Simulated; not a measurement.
# C₂H₆AlN: single points with varied inputs, part 2 of 2

Gaussian basis; the settings change from run to run. The steps go on from the part before.

## 9. B97M-V/x2c-TZVPPall

Options: atoms shaken by 0.03 Å, the search for lower states set to off.

Contents of in.yaml:

```yaml
crystal:
  periodic: [false, false, false]
  atoms:
    - {symbol: C, position_ang: [-1.581687, 0.600922, -0.568211]}
    - {symbol: Al, position_ang: [-0.147117, -0.690613, -0.673223]}
    - {symbol: C, position_ang: [1.477816, -0.519078, 0.553778]}
    - {symbol: N, position_ang: [1.438715, 0.445258, 1.432390]}
    - {symbol: H, position_ang: [-1.661197, 1.192408, -1.529185]}
    - {symbol: H, position_ang: [-1.320058, 1.409062, 0.186902]}
    - {symbol: H, position_ang: [-2.511798, 0.259578, -0.258881]}
    - {symbol: H, position_ang: [-0.141185, -1.959954, -1.606469]}
    - {symbol: H, position_ang: [2.237238, -1.247255, 0.563402]}
    - {symbol: H, position_ang: [2.273638, 0.506881, 1.977007]}
basis:
  gaussian: {orbitals: x2c-TZVPPall}
hamiltonian: {xc: {name: B97M-V}}
scf: {lower_state_search: off}
output: {forces: true}
```

On the command line:

```sh
$ dft run in.yaml --threads 2 --pin off --events-out ev --progress --plain --max-ram 4352MiB
```

Log:

```text
Functional definition: B97M-V
  name "B97M-V"
  cite "Mardirossian & Head-Gordon, J. Chem. Phys. 142, 074111 (2015) doi:10.1063/1.4907719"
  cite "Becke, J. Chem. Phys. 107, 8554 (1997) doi:10.1063/1.475007"
  cite "Vydrov & Van Voorhis, J. Chem. Phys. 133, 244103 (2010) doi:10.1063/1.3521275"
  # Of w^i u^j: cxij and so on, Table III.
  parameter cx00 = 1.000
  parameter cx01 = 1.308
  parameter cx02 = 1.901
  parameter cx10 = 0.416
  parameter cx11 = 3.070
  parameter css00 = 1.000
  parameter css02 = -1.855
  parameter css10 = -5.668
  parameter css32 = -20.497
  parameter css42 = -20.364
  parameter cos00 = 1.000
  parameter cos01 = 1.573
  parameter cos03 = -6.298
  parameter cos10 = 2.535
  parameter cos32 = -6.427
  parameter b = 6.0
  parameter c = 0.01
  gx(w, u) = cx00 + cx01*u + cx02*u^2 + (cx10 + cx11*u)*w
  gss(w, u) = css00 + css02*u^2 + css10*w + (css32*w^3 + css42*w^4)*u^2
  gos(w, u) = cos00 + cos01*u + cos03*u^3 + cos10*w + cos32*w^3*u^2
  exchange = spin_sum(e_x_unif_s*gx(b97_w, b97_u_x))
  correlation = spin_sum(e_c_pw_mod_same_spin*gss(b97_w, b97_u_same))
      + integral(e_c_pw_mod_opposite_spin*gos(b97_w_opposite, b97_u_opposite)) + vv10(b, c)
these checks for a lower state are left out or cut short: stability, starts, cluster_reference, orbital_swaps, neighbouring_geometries, increment
1136 factors; their error is unknown
mean field evaluation 1: about -10258.4711 eV, gradient 7.3e1 eV
mean field evaluation 2: about -10202.5008 eV, gradient 1.3e2 eV
mean field evaluation 4: about -10270.5507 eV, gradient 1.0e1 eV
mean field evaluation 8: about -10270.9310 eV, gradient 8.7e-2 eV
mean field evaluation 16: about -10270.9112 eV, gradient 9.8e-3 eV
mean field -10270.91121203 eV, -377.4490251683 hartree, gradient 8.3e-6 eV, S^2 0.000000; 0 other end points of the search recorded, 0 dependent functions left out
the calculation of the forces begins
reference -10270.91127941 eV, -377.4490276448 hartree; 19, 19 occupied and 200, 200 virtual orbitals, 1136 factors
Total energy: -10270.91127941 eV, -377.4490276448 hartree
Relativity: scalar
Atom 0 at    -1.581687     0.600922    -0.568211 Å, force     2.159976     2.650598    -0.324094 eV/Å
Atom 1 at    -0.147117    -0.690613    -0.673223 Å, force     0.559250     0.059695     0.723656 eV/Å
Atom 2 at     1.477816    -0.519078     0.553778 Å, force    -2.225821     1.898436     0.897761 eV/Å
Atom 3 at     1.438715     0.445258     1.432390 Å, force    -0.611386    -0.809690    -2.062385 eV/Å
Atom 4 at    -1.661197     1.192408    -1.529185 Å, force    -0.226152    -0.857947     0.898771 eV/Å
Atom 5 at    -1.320058     1.409062     0.186902 Å, force    -0.081808    -1.033963    -0.772755 eV/Å
Atom 6 at    -2.511798     0.259578    -0.258881 Å, force    -1.755554    -0.734023     0.138773 eV/Å
Atom 7 at    -0.141185    -1.959954    -1.606469 Å, force    -0.049913    -0.058006    -0.157100 eV/Å
Atom 8 at     2.237238    -1.247255     0.563402 Å, force     1.486656    -0.803177    -0.055189 eV/Å
Atom 9 at     2.273638     0.506881     1.977007 Å, force     0.744751    -0.311921     0.712563 eV/Å
Dipole moment:     0.133697    -0.092038    -0.049951 e Å
Checks for a lower state left out: stability, starts, cluster_reference, orbital_swaps, neighbouring_geometries, increment
```

Run time: 7 s. Hardware: 2 threads of Arm Neoverse V2, shared host.

Largest force 3.435 eV/Å, dipole 0.82 D.

## 10. PBE0-DH/cc-pVTZ

Options: relativity set to scalar.

Contents of in.yaml:

```yaml
crystal:
  periodic: [false, false, false]
  atoms:
    - {symbol: C, position_ang: [-1.527074, 0.647733, -0.547940]}
    - {symbol: Al, position_ang: [-0.131593, -0.699881, -0.643920]}
    - {symbol: C, position_ang: [1.437488, -0.539867, 0.561175]}
    - {symbol: N, position_ang: [1.411391, 0.461439, 1.354167]}
    - {symbol: H, position_ang: [-1.648930, 1.159983, -1.508242]}
    - {symbol: H, position_ang: [-1.297838, 1.395104, 0.214443]}
    - {symbol: H, position_ang: [-2.497631, 0.198825, -0.312357]}
    - {symbol: H, position_ang: [-0.192017, -1.933184, -1.650752]}
    - {symbol: H, position_ang: [2.289513, -1.241491, 0.579756]}
    - {symbol: H, position_ang: [2.239891, 0.500140, 1.956672]}
basis:
  gaussian: {orbitals: cc-pVTZ}
hamiltonian: {xc: {name: PBE0-DH}, pseudopotentials: {relativity: scalar}}
```

Launched as before.

Log:

```text
Functional definition: PBE0-DH
  name "PBE0-DH"
  cite "Brémond & Adamo, J. Chem. Phys. 135, 024106 (2011) doi:10.1063/1.3604569"
  cite "Perdew, Burke & Ernzerhof, Phys. Rev. Lett. 77, 3865 (1996) doi:10.1103/PhysRevLett.77.3865"
  parameter a = 1/2
  parameter c = 1/8
  exchange = (1 - a)*pbe_x + a*exact_x
  correlation = (1 - c)*pbe_c + c*(mp2_os + mp2_ss)
1190 factors; integrals over basis functions are off by at most 1.0e-3 eV
mean field evaluation 1: about -10254.5377 eV, gradient 5.3e1 eV
mean field evaluation 2: about -10254.6345 eV, gradient 5.3e1 eV
mean field evaluation 4: about -10260.6755 eV, gradient 8.5e0 eV
mean field evaluation 8: about -10260.8352 eV, gradient 2.8e-1 eV
mean field evaluation 16: about -10260.8355 eV, gradient 7.8e-5 eV
mean field -10260.83549169 eV, -377.0787492754 hartree, gradient 3.2e-6 eV, S^2 0.000000; 0 other end points of the search recorded, 0 dependent functions left out
8 core orbitals not correlated: weight in the atoms' cores, before any rotation towards them, 1.000 or more for the frozen orbitals, at most 0.000 for the correlated occupied ones
reference -10260.83551479 eV, -377.0787501244 hartree; 11, 11 occupied and 189, 189 virtual orbitals, 1190 factors
second order -20.83340398 eV of doubles, -0.00000000 eV of singles
Total energy: -10263.43969029 eV, -377.1744518087 hartree
Relativity: scalar
```

Run time: 4.6 s. Hardware: 2 threads of Arm Neoverse V2, shared host.

## 11. All runs side by side

```csv
level,charge,multiplicity,geometry,functions,energy (eV),time
BLYP/def2-mTZVP,0,1,relaxed,97,-10257.360,2.7 s
wPBEh/def2-SVPD,0,1,"shaken, point charge",132,-10241.858,2.1 s
CAM-B3LYP/def2-mTZVPP,0,1,relaxed,114,-10257.259,1.4 s
PBE-QIDH/cc-pVTZ-DK,0,1,relaxed,208,-10262.242,8 s
r2SCANh/cc-pVDZ,0,1,shaken,90,-10254.371,2.6 s
r2SCAN0/def2-SVP,0,1,relaxed,90,-10249.386,6.5 s
PBE0/6-31++G**,1,2,relaxed,116,-10241.100,8 s
B97M-V/x2c-TZVPPall,0,1,shaken,219,-10270.911,7 s
PBE0-DH/cc-pVTZ,0,1,relaxed,208,-10263.440,4.6 s
```

## 12. Summary of results

This closing draws on all 2 parts.

| quantity | value |
| --- | --- |
| runs | 9 |
| quickest | CAM-B3LYP/def2-mTZVPP, 1.4 s |
| slowest | PBE-QIDH/cc-pVTZ-DK, 8 s |
| spread of total energies, same state and geometry | 14.1 eV |

In words: Run time spans a factor of 6, from CAM-B3LYP/def2-mTZVPP to PBE-QIDH/cc-pVTZ-DK. The jobs differ in tasks and options as well as level. The totals spread over 14 eV; they can't be compared across methods or bases. Some of these runs are scalar-relativistic and others not, which shifts the totals of all-electron atoms past neon by eV; core potentials, where a basis has them, take the core out of the total altogether. At the PBE0-D4/def2-TZVP geometry and in the same state, runs without warnings or point charges leave forces up to 0.30 eV/Å (PBE-QIDH/cc-pVTZ-DK), against 3.4 eV/Å where the atoms were moved.
